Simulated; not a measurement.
# Sc3SiF: a trial structure relaxed

The task: take a trial cell of Sc3SiF to zero force and stress, then test the end with a random kick.

Computed with an electronic-structure code (DFT PBE, scalar-relativistic, plane waves, PAW, unless a step's input says otherwise).

## 1. The structure to begin with

The structure is cubic, space group Pm-3m (No. 221). Conventional cell: a = 4.419 Å, b = 4.419 Å, c = 4.419 Å, α = 90.00°, β = 90.00°, γ = 90.00°. Around Sc (site symmetry 4/mmm) lie 2 F at 2.21 Å and 8 Sc at 3.12 Å and 4 Si at 3.12 Å. Si (site symmetry m-3m) has 12 Sc at 3.12 Å as nearest neighbours. Around F (site symmetry m-3m) lie 6 Sc at 2.21 Å.

Structure file:

```cif
data_structure
_symmetry_space_group_name_H-M 'P 1'
_symmetry_Int_Tables_number 1
_cell_length_a 4.4191
_cell_length_b 4.4191
_cell_length_c 4.4191
_cell_angle_alpha 90.000
_cell_angle_beta 90.000
_cell_angle_gamma 90.000
_cell_volume 86.30
loop_
_atom_site_label
_atom_site_type_symbol
_atom_site_fract_x
_atom_site_fract_y
_atom_site_fract_z
_atom_site_occupancy
Sc1 Sc 0.50000 0.50000 0.00000 1
Sc2 Sc 0.50000 0.00000 0.50000 1
Sc3 Sc 0.00000 0.50000 0.50000 1
Si1 Si 0.00000 0.00000 0.00000 1
F1 F 0.50000 0.50000 0.50000 1
```

The cell is invented: species swapped into a database cell of Ho3AlN (Pm-3m, No. 221), with Sc on the Ho sites, Si on the Al sites and F on the N sites. The dimensions are guesses.

## 2. The guess as it stands, on a coarse mesh

input.yaml

```yaml
crystal:
  lattice:
    - [4.41913204, 0.0, 0.0]
    - [0.0, 4.41913204, 0.0]
    - [0.0, 0.0, 4.41913204]
  atoms:
    - { symbol: Sc, position: [0.5, 0.5, 0.0] }
    - { symbol: Sc, position: [0.5, 0.0, 0.5] }
    - { symbol: Sc, position: [0.0, 0.5, 0.5] }
    - { symbol: Si, position: [0.0, 0.0, 0.0] }
    - { symbol: F, position: [0.5, 0.5, 0.5] }
basis:
  ecutwfc: 420
kpoints:
  mp_grid: { grid: [4, 4, 4] }
hamiltonian:
  xc: pbe
scf:
  occupations: { method: gaussian, width: 0.1 }
  lower_state_search: "off"
output:
  forces: true
  stress: true
  eigenvalues: true
```

On the command line:

```bash
> dft run input.yaml --threads 1 --pin off --max-ram 2560MiB --backend cpu --events-out ev --progress --plain --runs-dir out
```

The log of the run (excerpt; [...] marks lines left out):

```text
[...]
SCF converged after 7 iterations
Free energy (F): -7853.799688 eV
[...]
E sigma→0 (E₀):  -7853.780274 eV
Entropy (-TS):   -0.038829 eV (-7.766 meV/atom)
Fermi energy:    11.350618 eV
[...]
--- Forces (eV/Å), atoms counted from 1 ---
  atom   1  Sc     0.00000000    -0.00000000     0.00000000
  atom   2  Sc     0.00000000    -0.00000000     0.00000000
  atom   3  Sc     0.00000000    -0.00000000    -0.00000000
  atom   4  Si    -0.00000000     0.00000000     0.00000000
  atom   5  F      0.00000000     0.00000000     0.00000000
[...]
--- Stress (GPa, compression-positive) ---
       -1.606390      -0.000000       0.000000
        0.000000      -1.606390       0.000000
       -0.000000       0.000000      -1.606390
  P = ⅓ Tr σ = -1.6064 GPa (-16.064 kbar)
--- Band table (eV; the first three rows and the last of 10) ---
  k-point 0: bands = ["-38.4916", "-38.3734", "-38.3734", "-17.4350", "-17.4350", "-17.4350", "-17.3483", "-17.0085", "-17.0085", "-17.0085", "-16.9418", "-16.9418", "-16.9418", "1.5249", "1.5249", "1.5249", "2.7034", "9.8896", "9.8896", "10.1150", "10.1150", "10.1150", "10.5913", [...]
[...]
```

Run time: 1.8 s. Hardware: 1 thread of Intel Xeon at 2.70GHz, shared host; peak memory 0.36 GiB.

From the probe: pressure -1.6 GPa, largest force 0.00 eV/Å, gap on this mesh none (metal). The relaxation goes to the converged mesh at once.

## 3. Spin check on a coarse mesh

Changes to input.yaml since step 2:

```diff
@@ -10,3 +10,3 @@
     - { symbol: Si, position: [0.0, 0.0, 0.0] }
-    - { symbol: F, position: [0.5, 0.5, 0.5] }
+    - { symbol: F, position: [0.5, 0.5, 0.5], spin: 1.0 }
 basis:
@@ -24 +24,4 @@
   eigenvalues: true
+  populations: true
+magnetization:
+  spin_polarized: true
```

On the command line:

```bash
> dft run input.yaml --threads 1 --pin off --max-ram 2560MiB --backend cpu --events-out ev --progress --plain --runs-dir out
```

The log of the run (excerpt; [...] marks lines left out):

```text
[...]
SCF converged after 18 iterations
Magnetization: -0.0008 μB (21.9996 up, 22.0004 down)
Absolute magnetization: 0.0008 μB (∫|ρ↑−ρ↓|, with the PAW one-centre terms)
Spin contamination: 0.0000 ħ² per cell (⟨S²⟩ above its minimum at these occupations)
[...]
       -0.000000      -1.606248       0.000000
        0.000000       0.000000      -1.606248
  P = ⅓ Tr σ = -1.6062 GPa (-16.062 kbar)
--- Band table (eV; the first three rows and the last of 20) ---
[...]
--- Löwdin populations: 5 sites ---
  site symbol       q [e]    m [muB]
     0     Sc     10.5327    -0.0002
     1     Sc     10.5327    -0.0002
     2     Sc     10.5327    -0.0002
     3     Si      4.7946    -0.0001
     4      F      7.3515    -0.0000
  spilling = 0.005814 (of n_electrons = 44.000000)
```

Wall time 6.8 s (1 thread of Intel Xeon at 2.70GHz, shared host); peak memory 0.39 GiB.

Per atom:

```tsv
atom	Löwdin electrons
Sc1	10.53
Sc2	10.53
Sc3	10.53
Si4	4.79
F5	7.35
```

The Löwdin counts miss 0.26 of the 44 electrons, which the atomic orbitals do not span, so they are no charges.

The same cell is solved with trial moments on F. The largest site moment that stays is 0.00 μB and the cell's total 0.00 μB. The workflow keeps spin only above 0.25 μB on a site, so the next run goes without spin.

## 4. Final relaxation

input.yaml

```yaml
crystal:
  lattice:
    - [4.41913204, 0.0, 0.0]
    - [0.0, 4.41913204, 0.0]
    - [0.0, 0.0, 4.41913204]
  atoms:
    - { symbol: Sc, position: [0.5, 0.5, 0.0] }
    - { symbol: Sc, position: [0.5, 0.0, 0.5] }
    - { symbol: Sc, position: [0.0, 0.5, 0.5] }
    - { symbol: Si, position: [0.0, 0.0, 0.0] }
    - { symbol: F, position: [0.5, 0.5, 0.5] }
basis:
  ecutwfc: 420
kpoints:
  mp_grid: { grid: [8, 8, 8] }
hamiltonian:
  xc: pbe
scf:
  occupations: { method: gaussian, width: 0.1 }
output:
  forces: true
  stress: true
  eigenvalues: true
  write_density: true
  write_potential: true
  elf: true
  volumetric_format: npy
relax:
  adjacent_minimum: "off"
  f_tol: 0.01
  max_steps: 80
  cell: { stress_tol: 0.05 }
```

On the command line:

```bash
> dft run input.yaml --threads 1 --pin off --max-ram 2560MiB --backend cpu --events-out ev --progress --plain --runs-dir out
```

The log of the run:

```text
Warning: RAYON_NUM_THREADS=1 ignored (pool sized by the plan → 1); use --threads N
Engine: dft, x86_64-unknown-linux-gnu
Pseudopotentials: kind: paw
Pseudopotential: Sc, paw, valence charge 11, recommended cutoff 420 eV (normal), Sc.paw
Pseudopotential: Si, paw, valence charge 4, recommended cutoff 420 eV (normal), Si.paw
Pseudopotential: F, paw, valence charge 7, recommended cutoff 420 eV (normal), F.paw
Functional definition: PBE
  parameter kappa = 0.804
  parameter beta = 0.06672455060314922
  exchange = pbe_x(kappa = kappa, mu = beta*pi^2/3)
  correlation = pbe_c(beta = beta)
Crystal: 5 atoms, lattice volume = 86.300 Å³
Basis set: ecut = 420 eV, 1743 PW (Γ), exchange–correlation on 60×60×60 points (8 copies of the dense FFT grid, shifted against one another)
Bands: 27, of which v1, the nominal top of the filled ones, is band 22 counted from 1 (21 counted from 0)
Symmetry: 48 space group operations
Space group: Pm-3m (ITA 221), of the structure as read, at distance tolerance 4.4e-5 Å
k-points: 35 of 512
Non-local potential: Sc, projectors of the file, l = 0: 3, l = 1: 2, l = 2: 3, l = 3: 1
Non-local potential: Si, projectors of the file, l = 0: 2, l = 1: 2, l = 2: 2
Non-local potential: F, projectors of the file, l = 0: 2, l = 1: 2, l = 2: 1
PAW form: soft (Blöchl's): semilocal exchange-correlation on the pseudo side does not see the compensation charge
PAW one-centre angular grid: Sc, 590 points (default); XC on 64 Gauss nodes
PAW one-centre angular grid: Si, 110 points (default); XC on 64 Gauss nodes
PAW one-centre angular grid: F, 110 points (default); XC on 64 Gauss nodes
Initial density: superposition of atomic densities (neutral atoms: chi_scale 0, normalization atom), corrected by the library's trained network
Initial wavefunctions: pseudopotential atomic-orbital guess
Functional: x = pbe(κ = 0.804, μ = 0.2195149727645171), c = pbe(β = 0.06672455060314922)
SCF iter   1: F=—  HF=-7853.821927 eV  |F-HF|=—  |Δ(HF+E_count)|=         —  Δρ=2.28e-3  dr2=3.48e-3  ethr=1.77e-3  ⟨swp⟩=5.1  Hψ=4053  notcnv=0
preconditioner: auto → Kerker (q_TF=auto, 2.439 Å⁻¹)  [metal: Δε(μ)=0.027 eV  Ē_g=6.302 eV  σ=0.100 eV  W_gap=0.15  n_scr=18 (ndim 8)  ℏωp=17.0 eV  f_vac=0.000  D(μ)=6.16/eV (n_scr^D=80)]
SCF iter   2: F=—  HF=-7853.821923 eV  |F-HF|=—  |Δ(HF+E_count)|=   3.63e-6  Δρ=1.33e-3  dr2=1.39e-3  ethr=7.91e-6  ⟨swp⟩=1.6  Hψ=1254  notcnv=0
SCF iter   3: F=—  HF=-7853.822106 eV  |F-HF|=—  |Δ(HF+E_count)|=   1.83e-4  Δρ=2.09e-4  dr2=2.73e-5  ethr=3.15e-6  ⟨swp⟩=2.0  Hψ=1158  notcnv=0
SCF iter   4: F=—  HF=-7853.824426 eV  |F-HF|=—  |Δ(HF+E_count)|=   2.32e-3  Δρ=6.66e-5  dr2=3.23e-6  ethr=6.21e-8  ⟨swp⟩=2.0  Hψ=1725  notcnv=0
SCF iter   5: F=—  HF=-7853.824427 eV  |F-HF|=—  |Δ(HF+E_count)|=   1.67e-6  Δρ=1.67e-5  dr2=1.74e-7  ethr=7.34e-9  ⟨swp⟩=2.1  Hψ=1331  notcnv=0
SCF iter   6: F=-7853.824427 eV  HF=-7853.824427 eV  |F-HF|=2.31e-8  |Δ(HF+E_count)|=   3.04e-8  Δρ=7.44e-6  dr2=3.35e-8  ethr=2.27e-10  ⟨swp⟩=10.2  Hψ=5854  notcnv=0
SCF 1 converged in 6 iterations: F = -7853.824427 eV  dr2 = 3.35e-8
relax step   1: F+E_penalty+E_count = -7853.82442744 eV  Δ(F+E_penalty+E_count) = +0.000e0 eV  max|allowed force component| = 1.111e-28 eV/Å  Δτ_max = 0.0000 Å  P = -1.710 GPa  Ω = 86.300 Å³  (6 SCF iters, dr2 threshold 1.00e-7 eV, accepted)
Crystal: 5 atoms, lattice volume = 84.496 Å³
Basis set: ecut = 420 eV, 1647 PW (Γ), exchange–correlation on 60×60×60 points (8 copies of the dense FFT grid, shifted against one another)
Initial density: handed on by an earlier stage of this run
Initial wavefunctions: those handed on with the density
iter 1 solved again at ethr=1.88e-5 eV; its pass at ethr=3.10e-3 eV (dr2=8.29e-3 eV) is discarded
SCF iter   1: F=—  HF=-7853.836556 eV  |F-HF|=—  |Δ(HF+E_count)|=         —  Δρ=2.51e-3  dr2=8.28e-3  ethr=1.88e-5  ⟨swp⟩=1.0  Hψ=4917  notcnv=0
preconditioner: auto → Kerker (q_TF=auto, 2.447 Å⁻¹)  [metal: Δε(μ)=0.011 eV  Ē_g=6.322 eV  σ=0.100 eV  W_gap=0.06  n_scr=18 (ndim 8)  ℏωp=17.1 eV  f_vac=0.000  D(μ)=6.04/eV (n_scr^D=80)]
SCF iter   2: F=—  HF=-7853.834679 eV  |F-HF|=—  |Δ(HF+E_count)|=   1.88e-3  Δρ=1.05e-3  dr2=2.17e-3  ethr=1.88e-5  ⟨swp⟩=2.0  Hψ=1096  notcnv=0
SCF iter   3: F=—  HF=-7853.834010 eV  |F-HF|=—  |Δ(HF+E_count)|=   6.69e-4  Δρ=4.97e-4  dr2=5.50e-4  ethr=4.94e-6  ⟨swp⟩=1.7  Hψ=1065  notcnv=0
SCF iter   4: F=—  HF=-7853.833812 eV  |F-HF|=—  |Δ(HF+E_count)|=   1.98e-4  Δρ=1.26e-4  dr2=7.70e-6  ethr=1.25e-6  ⟨swp⟩=2.0  Hψ=1270  notcnv=0
SCF iter   5: F=—  HF=-7853.835985 eV  |F-HF|=—  |Δ(HF+E_count)|=   2.17e-3  Δρ=3.30e-5  dr2=4.24e-7  ethr=1.14e-9  ⟨swp⟩=7.8  Hψ=6970  notcnv=0
SCF iter   6: F=-7853.835986 eV  HF=-7853.835986 eV  |F-HF|=4.32e-9  |Δ(HF+E_count)|=   5.31e-7  Δρ=4.75e-6  dr2=1.14e-8  ethr=9.64e-10  ⟨swp⟩=5.3  Hψ=5524  notcnv=0
SCF 2 converged in 6 iterations: F = -7853.835986 eV  dr2 = 1.14e-8
relax step   2: F+E_penalty+E_count = -7853.83598559 eV  Δ(F+E_penalty+E_count) = -1.156e-2 eV  max|allowed force component| = 8.288e-29 eV/Å  Δτ_max = 0.0000 Å  P = +0.017 GPa  Ω = 84.496 Å³  energy of the carried Pulay correction = +1.842e-3 eV  (6 SCF iters, dr2 threshold 5.00e-7 eV, accepted)
Initial wavefunctions: pseudopotential atomic-orbital guess (no wavefunctions were taken with the density)
iter 1 solved again at ethr=2.34e-8 eV; its pass at ethr=3.10e-3 eV (dr2=1.03e-5 eV) is discarded
SCF iter   1: F=—  HF=-7853.832191 eV  |F-HF|=—  |Δ(HF+E_count)|=         —  Δρ=1.20e-4  dr2=2.20e-6  ethr=2.34e-8  ⟨swp⟩=3.7  Hψ=6448  notcnv=0
preconditioner: auto → Kerker (q_TF=auto, 2.447 Å⁻¹)  [metal: Δε(μ)=0.008 eV  Ē_g=6.365 eV  σ=0.100 eV  W_gap=0.05  n_scr=18 (ndim 8)  ℏωp=17.1 eV  f_vac=0.000  D(μ)=6.01/eV (n_scr^D=80)]
SCF iter   2: F=—  HF=-7853.834356 eV  |F-HF|=—  |Δ(HF+E_count)|=   2.17e-3  Δρ=4.60e-5  dr2=4.82e-7  ethr=5.01e-9  ⟨swp⟩=2.0  Hψ=1741  notcnv=0
SCF iter   3: F=—  HF=-7853.834357 eV  |F-HF|=—  |Δ(HF+E_count)|=   1.36e-7  Δρ=2.38e-5  dr2=1.15e-7  ethr=1.09e-9  ⟨swp⟩=2.0  Hψ=1036  notcnv=0
SCF iter   4: F=—  HF=-7853.834357 eV  |F-HF|=—  |Δ(HF+E_count)|=   4.70e-8  Δρ=1.43e-6  dr2=7.65e-10  ethr=2.61e-10  ⟨swp⟩=2.0  Hψ=1103  notcnv=0
SCF iter   5: F=—  HF=-7853.834357 eV  |F-HF|=—  |Δ(HF+E_count)|=  1.55e-11  Δρ=2.60e-7  dr2=7.02e-11  ethr=1.74e-12  ⟨swp⟩=2.0  Hψ=1585  notcnv=0
SCF iter   6: F=-7853.834357 eV  HF=-7853.834357 eV  |F-HF|=3.64e-12  |Δ(HF+E_count)|=  5.46e-12  Δρ=7.74e-8  dr2=7.53e-12  ethr=1.00e-12  ⟨swp⟩=6.1  Hψ=3984  notcnv=0
SCF 3 converged in 6 iterations: F = -7853.834357 eV  dr2 = 7.53e-12
relax step   3: F+E_penalty+E_count = -7853.83435665 eV  Δ(F+E_penalty+E_count) = +1.629e-3 eV  max|allowed force component| = 5.769e-29 eV/Å  Δτ_max = 0.0000 Å  P = -0.020 GPa  Ω = 84.496 Å³  stress off target by 2.00e-2 GPa  SCF on the basis re-selected at this cell (its energy is not comparable with the rows above)  (6 SCF iters)
basis re-selected at this cell: Δ(F+E_penalty+E_count) = +1.629e-3 eV, ΔP = -0.037 GPa vs the last step (what re-selecting the basis moved, of the pressure what is left beyond the Pulay correction that the steps carried, after the strain that the cell walked since its last selection, with what the two solves' SCF thresholds leave and, on support functions, any second-order correction that the steps lacked; it is no measure of the basis error at this ecutwfc). This SCF's stress stands 2.00e-2 GPa from its target on what of the cell is left free (relax.cell.stress_tol is 5.00e-2 GPa) and its largest allowed force component is 5.77e-29 eV/Å (relax.f_tol is 1.00e-2 eV/Å): within both
SCF converged after 6 iterations
Free energy (F): -7853.834357 eV
Harris-Foulkes:  -7853.834357 eV  (|F-HF|=3.64e-12)
Internal energy: -7853.804306 eV  (E = F + TS)
E sigma→0 (E₀):  -7853.819331 eV
Entropy (-TS):   -0.030051 eV (-6.010 meV/atom)
Fermi energy:    11.583094 eV
--- Per-component energies (eV) ---
  E_band       = -452.855048
  E_kinetic    = 1040.145987
  E_local      = -3372.486490  (includes V_loc(G=0)·N_el)
  E_nonlocal   = 352.534859
  E_hartree    = 1244.338247
  E_xc         = -450.538242
  E_vxc        = -540.232213  (∫ρ·V_xc dr)
  E_paw        = -3582.715964  (= ΣΔE_a)
  E_vpaw       = -421.495696  (= ΣTr[D̂ρ^β])
  E_aug_tail   = 0.002104  (compensation charges beyond the density's cutoff)
  E_ewald      = -3085.084806
  E_smearing   = -0.030051  (= −TS)
  E_closure    = 0.000000  (closes the sum)
  Σ components = -7853.834357   (vs F -7853.834357, Δ=0.00e0)
--- Forces (eV/Å), atoms counted from 1 ---
  atom   1  Sc    -0.00000000    -0.00000000    -0.00000000
  atom   2  Sc    -0.00000000    -0.00000000    -0.00000000
  atom   3  Sc    -0.00000000     0.00000000     0.00000000
  atom   4  Si     0.00000000    -0.00000000     0.00000000
  atom   5  F      0.00000000     0.00000000    -0.00000000
  max |Σ_I F_I| component: 7.73e-29 eV/Å
--- Stress (GPa, compression-positive) ---
       -0.020001      -0.000000       0.000000
       -0.000000      -0.020001      -0.000000
        0.000000      -0.000000      -0.020001
  P = ⅓ Tr σ = -0.0200 GPa (-0.200 kbar)
--- Band table (eV; the first three rows and the last of 35) ---
  k-point 0: bands = ["-38.1747", "-38.0450", "-38.0450", "-17.2379", "-17.1477", "-17.1477", "-17.1477", "-16.6783", "-16.6783", "-16.6783", "-16.6118", "-16.6118", "-16.6118", "1.6807", "1.6807", "1.6807", "2.9060", "10.1326", "10.1326", "10.3462", "10.3462", "10.3462", "10.8754", "10.8754", "10.8754", "12.6555", "13.5294"]
  k-point 1: bands = ["-38.1702", "-38.0492", "-38.0450", "-17.5879", "-17.1389", "-17.1389", "-16.8783", "-16.6818", "-16.6818", "-16.6797", "-16.6173", "-16.6173", "-16.5046", "1.5407", "1.6686", "1.6686", "3.0215", "9.4445", "10.1249", "10.1249", "10.2625", "10.4010", "11.1643", "11.1643", "11.1645", "12.9740", "13.4250"]
  k-point 2: bands = ["-38.1579", "-38.0608", "-38.0449", "-17.9166", "-17.1164", "-17.1164", "-16.7944", "-16.6939", "-16.6939", "-16.6831", "-16.6286", "-16.6286", "-16.1946", "1.2284", "1.6404", "1.6404", "3.3152", "8.3807", "9.8292", "9.8292", "10.5485", "10.6227", "11.6182", "11.6862", "11.6862", "13.1607", "13.3222"]
  k-point 34: bands = ["-38.0855", "-38.0855", "-38.0855", "-19.1067", "-16.9233", "-16.9233", "-16.9233", "-16.7288", "-16.7288", "-16.5320", "-16.5320", "-16.5320", "-15.0495", "0.6741", "0.6741", "0.6741", "4.1979", "9.1436", "9.1436", "9.1436", "10.7481", "10.7481", "10.7481", "12.5278", "12.5278", "12.5278", "14.0250"]
--- Relaxed structure (2 steps of the walk, 2 accepted, 1 SCFs on fresh bases) ---
  F+E_penalty+E_count = -7853.83435665 eV   max|allowed force component| = 5.769e-29 eV/Å   (the final SCF, on the basis selected at the relaxed cell)
  cell:  # Å, volume = 84.4963 Å³
    - [4.388127633577232, -4.975319023000359e-34, 1.925929944387236e-34]
    - [1.4444474582904269e-34, 4.388127633577232, 0.0]
    - [1.925929944387236e-34, 0.0, 4.388127633577232]
  atoms:
    - { symbol: Sc, position: [0.49999999999999994, 0.49999999999999994, 4.648707609137316e-35] }
    - { symbol: Sc, position: [0.49999999999999994, -1.0750136346130046e-34, 0.49999999999999994] }
    - { symbol: Sc, position: [6.7406260332491084e-34, 0.49999999999999994, 0.49999999999999994] }
    - { symbol: Si, position: [-6.333864117449594e-34, 8.716326767132462e-36, -4.067619157995152e-35] }
    - { symbol: F, position: [0.49999999999999994, 0.49999999999999994, 0.49999999999999994] }
```

It took 17 s on 1 thread of Intel Xeon at 2.70GHz, shared host; peak memory 0.42 GiB.

The steps of the relaxation:

```csv
step,energy from step 1 (eV/cell),largest force component (eV/Å),pressure (GPa),volume (Å³)
1,0.0000,0.0000,-1.71,86.30
2,-0.0116,0.0000,0.02,84.50
3,-0.0099,0.0000,-0.02,84.50
```

Step 1 is the start. Step 3 repeats the geometry before it on a plane-wave basis chosen anew for that cell, so its energy need not be comparable with the rows above.

|  | before | after | change |
| --- | --- | --- | --- |
| a (Å) | 4.419 | 4.388 | -0.7 % |
| b (Å) | 4.419 | 4.388 | -0.7 % |
| c (Å) | 4.419 | 4.388 | -0.7 % |
| volume (Å³/atom) | 17.26 | 16.90 | -2.1 % |
| shortest distance (Å) | 2.210 | 2.194 | -0.7 % |
| space group (0.01 Å) | Pm-3m | Pm-3m | same |

Forces and stress were held to the start's 48 operations: a distortion of lower symmetry was not tested.

Density in a lattice plane of the grid's cell (edges 4.39 and 4.39 Å, at 0.500 of the third edge), which holds Sc and F.

Ten even steps from ' ' (0.09 e/Å³) to '@' (14.08 e/Å³):
```
                ..::--==++==--::..              
                  ..::------::..                
                    ..........                  
                                                
                                                
                                                
......                  ..                  ....
----::..            ..------..            ..::--
++==--::..        ..--**##**--..        ..::--==
++++==::..        ::==%%@@%%==::        ..::==++
++==--::..        ..--**##**--..        ..::--==
----::..            ..------..            ..::--
......                  ..                  ....
                                                
                                                
                                                
                    ..........                  
                  ..::------::..                
                ..::--==++==--::..              
                ..::==++++++==::..              
```
Columns run along the first of these edges and rows up along the second, over one cell in 24 and 20 even steps from the bottom left corner. Atoms in the plane (fractional): Sc at (0.50, 0.00), Sc at (0.00, 0.50), F at (0.50, 0.50).

ELF in the same plane.

Ten even steps from ' ' (0.00) to '@' (0.80):
```
====--::......--##@@##==::==##@@##--......::--==
--------::....::**%%@@%%##%%@@%%**::....::------
::::::::::......--++##########++--......::::::::
........::::......::::------::::......::::......
................      ......      ..............
====--::..........::--==++==--::..........::--==
%%%%##**--..  ..--**%%@@@@@@%%**--..  ..--**##%%
##%%@@%%++::  ::**@@@@@@@@@@@@@@**::  ::++%%@@%%
::==##%%**::..--##@@@@%%##%%@@@@##--..::**%%##==
  ..**%%**::..--%%@@%%**==**%%@@%%--..::**%%**..
::==##%%**::..--##@@@@%%##%%@@@@##--..::**%%##==
##%%@@%%++::  ::**@@@@@@@@@@@@@@**::  ::++%%@@%%
%%%%##**--..  ..--**%%@@@@@@%%**--..  ..--**##%%
====--::..........::--==++==--::..........::--==
................      ......      ..............
........::::......::::------::::......::::......
::::::::::......--++##########++--......::::::::
--------::....::**%%@@%%##%%@@%%**::....::------
====--::......--##@@##==::==##@@##--......::--==
====--::......==##%%**..  ..**%%##==......::--==
```
Columns run along the first of these edges and rows up along the second, over one cell in 24 and 20 even steps from the bottom left corner. Atoms in the plane (fractional): Sc at (0.50, 0.00), Sc at (0.00, 0.50), F at (0.50, 0.50).

Both are smooth fields of the valence electrons: close to the nuclei they are not physical.

The highest ELF values outside the cores: 0.82 in the shell around F, 0.6 Å from F; 0.78 in the shell around Si, 1.0 Å from Si.

(Continued in part 2 of 4.)
